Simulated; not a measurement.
# The cluster Si₂N₄: the relaxed shape and its frontier levels

Aim: characterise the cluster Si₂N₄ as a singlet: its structure, frontier levels and distribution of charge.

Method: RKS PBE0-D4/def2-TZVP; program: unnamed code, Gaussian basis.

Plan: relaxation at r2SCAN-D4/def2-SVP; a search for the lowest solution at PBE0-D4/def2-SVP; a single point at PBE0-D4/def2-TZVP.

2 further runs of the same task are left out: 2 set aside as unsound or not needed.

### 1 The system as given

6 atoms, charge 0, spin multiplicity 1.

Atoms are counted from 1 here; the program's logs count them from 0.

Bond lengths: Si1–N3 1.669 Å, Si1–N4 1.999 Å, Si2–N3 1.669 Å, Si2–N6 2.000 Å, N4–N5 1.167 Å, N5–N6 1.167 Å. Angles: N3–Si1–N4 93.5°, N3–Si2–N6 93.3°, Si1–N3–Si2 147.2°, Si1–N4–N5 112.5°, N4–N5–N6 160.8°, Si2–N6–N5 112.7°.

The start is a GFN1-xTB geometry.

### 2 Relaxation at r2SCAN-D4/def2-SVP

Input file in.yaml:

```yaml
crystal:
  periodic: [false, false, false]
  atoms:
    - {symbol: Si, position_ang: [-1.813700, 0.303150, -0.194450]}
    - {symbol: Si, position_ang: [0.655910, -1.730290, -0.065450]}
    - {symbol: N, position_ang: [-0.872720, -1.075140, -0.201360]}
    - {symbol: N, position_ang: [-0.251240, 1.515660, 0.099660]}
    - {symbol: N, position_ang: [0.758010, 0.933660, 0.172220]}
    - {symbol: N, position_ang: [1.523740, 0.052960, 0.189390]}
basis:
  gaussian: {orbitals: def2-SVP}
hamiltonian: {xc: r2scan, dispersion: d4}
scf: {omitted_lower_state_checks: [starts]}
output: {orbitals: {seedname: orbitals}}
relax: {f_tol: 0.02, max_steps: 100}
```

Started as:

```console
$ dft run in.yaml --threads 4 --pin off --events-out ev --progress --plain --max-ram 3916MiB
```

The program printed, cut to the lines that bear on the results:

```text
Functional definition: r2SCAN
  name "r2SCAN"
  cite "Furness, Kaplan, Ning, Perdew & Sun, J. Phys. Chem. Lett. 11, 8208 (2020) doi:10.1021/acs.jpclett.0c02405"
  cite "Furness, Kaplan, Ning, Perdew & Sun, J. Phys. Chem. Lett. 11, 9248 (2020) doi:10.1021/acs.jpclett.0c03077"
  parent r2scan
[...]
1080 factors; their error is unknown
[...]
mean field -21699.11301039 eV, -797.4276949449 hartree, gradient 3.8e-5 eV, S^2 0.000000; 0 other end points of the search recorded, 0 dependent functions left out
[...]
reference -21699.11301873 eV, -797.4276952511 hartree; 28, 28 occupied and 64, 64 virtual orbitals, 1080 factors
relax step   1: F+E_penalty+E_count = -21699.17260632 eV  Δ(F+E_penalty+E_count) = +0.000e0 eV  max|allowed force component| = 1.616e0 eV/Å  Δτ_max = 0.0000 Å  (31 SCF iters, accepted)
[...]
relax step   5: F+E_penalty+E_count = -21699.24518660 eV  Δ(F+E_penalty+E_count) = -6.741e-4 eV  max|allowed force component| = 9.123e-2 eV/Å  Δτ_max = 0.0088 Å  (35 SCF iters, accepted)
[...]
relax step   6: F+E_penalty+E_count = -21699.24559725 eV  Δ(F+E_penalty+E_count) = -4.106e-4 eV  max|allowed force component| = 1.060e-3 eV/Å  Δτ_max = 0.0036 Å  (36 SCF iters, accepted)
[...]
1080 factors; their error is unknown
mean field -21699.18609060 eV, -797.4303805931 hartree, gradient 2.6e-5 eV, S^2 0.000000; 0 other end points of the search recorded, 0 dependent functions left out
[...]
reference -21699.18609881 eV, -797.4303808947 hartree; 28, 28 occupied and 64, 64 virtual orbitals, 1080 factors
Total energy: -21699.24560546 eV, -797.4325677236 hartree
Atom 0 at    -1.844341     0.270728    -0.201980 Å, force    -0.000848    -0.000598    -0.000230 eV/Å
Atom 1 at     0.630308    -1.764400    -0.073950 Å, force    -0.001060    -0.000323    -0.000045 eV/Å
Atom 2 at    -0.866634    -1.066216    -0.196949 Å, force     0.000671    -0.000263     0.000029 eV/Å
Atom 3 at    -0.246096     1.555330     0.102892 Å, force     0.000441     0.000161     0.000187 eV/Å
Atom 4 at     0.762473     0.938083     0.173292 Å, force     0.000847     0.000358     0.000144 eV/Å
Atom 5 at     1.564291     0.066475     0.196704 Å, force    -0.000051     0.000665    -0.000085 eV/Å
Dipole moment:    -0.044954    -0.055382    -0.010227 e Å
Checks for a lower state left out: starts
```

It took 14 s on 4 threads of Arm Neoverse V1, shared host.

The steps of the relaxation:

| step | energy from step 1 (eV) | largest force component (eV/Å) |
| --- | --- | --- |
| 1 | 0.0000 | 1.6155 |
| 2 | -0.0523 | 0.3683 |
| 3 | -0.0660 | 0.2567 |
| 4 | -0.0719 | 0.1180 |
| 5 | -0.0726 | 0.0912 |
| 6 | -0.0730 | 0.0011 |

Distances of close pairs at the start and the end, largest changes first:

| bond | before (Å) | after (Å) | change (Å) |
| --- | --- | --- | --- |
| Si2–N6 | 2.000 | 2.073 | +0.074 |
| Si1–N4 | 1.999 | 2.073 | +0.074 |
| N5–N6 | 1.167 | 1.185 | +0.017 |
| N4–N5 | 1.167 | 1.185 | +0.017 |
| Si1–N3 | 1.669 | 1.656 | -0.013 |
| Si2–N3 | 1.669 | 1.656 | -0.012 |

Bonds by kind at the end (by distance):

| bond | count | shortest (Å) | longest (Å) |
| --- | --- | --- | --- |
| N–Si | 4 | 1.656 | 2.073 |
| N–N | 2 | 1.185 | 1.185 |

### 3 Searching for the lowest solution, PBE0-D4/def2-SVP

start.molden holds the orbitals of an earlier run on this state, given as this run's starting guess.

Input file in.yaml:

```yaml
crystal:
  periodic: [false, false, false]
  atoms:
    - {symbol: Si, position_ang: [-1.844341, 0.270728, -0.201980]}
    - {symbol: Si, position_ang: [0.630308, -1.764400, -0.073950]}
    - {symbol: N, position_ang: [-0.866634, -1.066216, -0.196949]}
    - {symbol: N, position_ang: [-0.246096, 1.555330, 0.102892]}
    - {symbol: N, position_ang: [0.762473, 0.938083, 0.173292]}
    - {symbol: N, position_ang: [1.564291, 0.066475, 0.196704]}
basis:
  gaussian: {orbitals: def2-SVP, initial_orbitals: start.molden}
hamiltonian: {xc: pbe0, dispersion: d4}
output: {orbitals: {seedname: orbitals}}
```

The command is unchanged.

The program printed:

```text
Functional definition: PBE0
  name "PBE0"
  cite "Adamo & Barone, J. Chem. Phys. 110, 6158 (1999) doi:10.1063/1.478522"
  cite "Perdew, Burke & Ernzerhof, Phys. Rev. Lett. 77, 3865 (1996) doi:10.1103/PhysRevLett.77.3865"
  parent pbe
  parameter a = 0.25
  parameter kappa = 0.804
  parameter beta = 0.06672455060314922
  exchange = (1 - a)*pbe_x(kappa = kappa, mu = beta*pi^2/3) + a*exact_x
  correlation = pbe_c(beta = beta)
897 factors; integrals over basis functions are off by at most 1.2e-3 eV
mean field evaluation 1: about -21591.7058 eV, gradient 2.0e2 eV
mean field evaluation 2: about -21639.4985 eV, gradient 6.9e1 eV
mean field evaluation 4: about -21684.8438 eV, gradient 4.2e1 eV
mean field evaluation 8: about -21690.2905 eV, gradient 3.3e-3 eV
mean field evaluation 16: about -21690.1318 eV, gradient 2.7e0 eV
mean field -21690.29055382 eV, -797.1034756459 hartree, gradient 3.1e-5 eV, S^2 0.000000; 1 other end points of the search recorded, 0 dependent functions left out
reference -21690.29057597 eV, -797.1034764598 hartree; 28, 28 occupied and 64, 64 virtual orbitals, 897 factors
Total energy: -21690.51948316 eV, -797.1118886441 hartree
```

Run time: 1.6 s. Hardware: 4 threads of Arm Neoverse V1, shared host.

From the report: HOMO -7.27 eV, LUMO -2.54 eV.

### 4 Single point, PBE0-D4/def2-TZVP

Edit in.yaml of step 3 so:

```diff
@@ -10,4 +10,5 @@
 basis:
-  gaussian: {orbitals: def2-SVP, initial_orbitals: start.molden}
+  gaussian: {orbitals: def2-TZVP, initial_orbitals: start.molden}
 hamiltonian: {xc: pbe0, dispersion: d4}
+scf: {omitted_lower_state_checks: [starts]}
 output: {orbitals: {seedname: orbitals}}
```

Launched as before.

The program printed:

```text
Functional definition: PBE0
  name "PBE0"
  cite "Adamo & Barone, J. Chem. Phys. 110, 6158 (1999) doi:10.1063/1.478522"
  cite "Perdew, Burke & Ernzerhof, Phys. Rev. Lett. 77, 3865 (1996) doi:10.1103/PhysRevLett.77.3865"
  parent pbe
  parameter a = 0.25
  parameter kappa = 0.804
  parameter beta = 0.06672455060314922
  exchange = (1 - a)*pbe_x(kappa = kappa, mu = beta*pi^2/3) + a*exact_x
  correlation = pbe_c(beta = beta)
these checks for a lower state are left out or cut short: starts
1156 factors; their error is unknown
mean field evaluation 1: about -21698.2648 eV, gradient 1.6e2 eV
mean field evaluation 2: about -21702.5919 eV, gradient 4.4e0 eV
mean field evaluation 4: about -21702.7351 eV, gradient 3.1e-1 eV
mean field evaluation 8: about -21702.7352 eV, gradient 1.3e-5 eV
mean field -21702.73524748 eV, -797.5608097025 hartree, gradient 1.3e-5 eV, S^2 0.000000; 0 other end points of the search recorded, 0 dependent functions left out
reference -21702.73527281 eV, -797.5608106335 hartree; 28, 28 occupied and 170, 170 virtual orbitals, 1156 factors
Total energy: -21702.96418001 eV, -797.5692228177 hartree
Checks for a lower state left out: starts
```

Wall time 2.7 s (4 threads of Arm Neoverse V1, shared host).

Report: HOMO -7.30 eV, LUMO -2.54 eV.

Mulliken charges, from this run's orbitals:

| atom | value (e) |
| --- | --- |
| Si1 | 0.30 |
| Si2 | 0.30 |
| N3 | -0.39 |
| N4 | -0.28 |
| N5 | 0.36 |
| N6 | -0.28 |

Largest Mayer bond orders: N4–N5 1.71; N5–N6 1.71; Si1–N3 1.60; Si2–N3 1.60; Si1–N4 0.57; Si2–N6 0.57; N4–N6 0.39; Si1–Si2 0.23.

### 5 Results

| quantity | value |
| --- | --- |
| point group | C2v |
| commonest bond | N–Si, 4 of mean length 1.865 Å |
| HOMO, LUMO at PBE0-D4/def2-TZVP | -7.30, -2.54 eV |
| dipole at r2SCAN-D4/def2-SVP | 0.35 D |

In words: The molecule keeps its bonding pattern by the stored test; the atoms moved 0.04 Å (rms). No usable vibrations, so a minimum isn't proven. Whether this spin is the lowest isn't tested here.
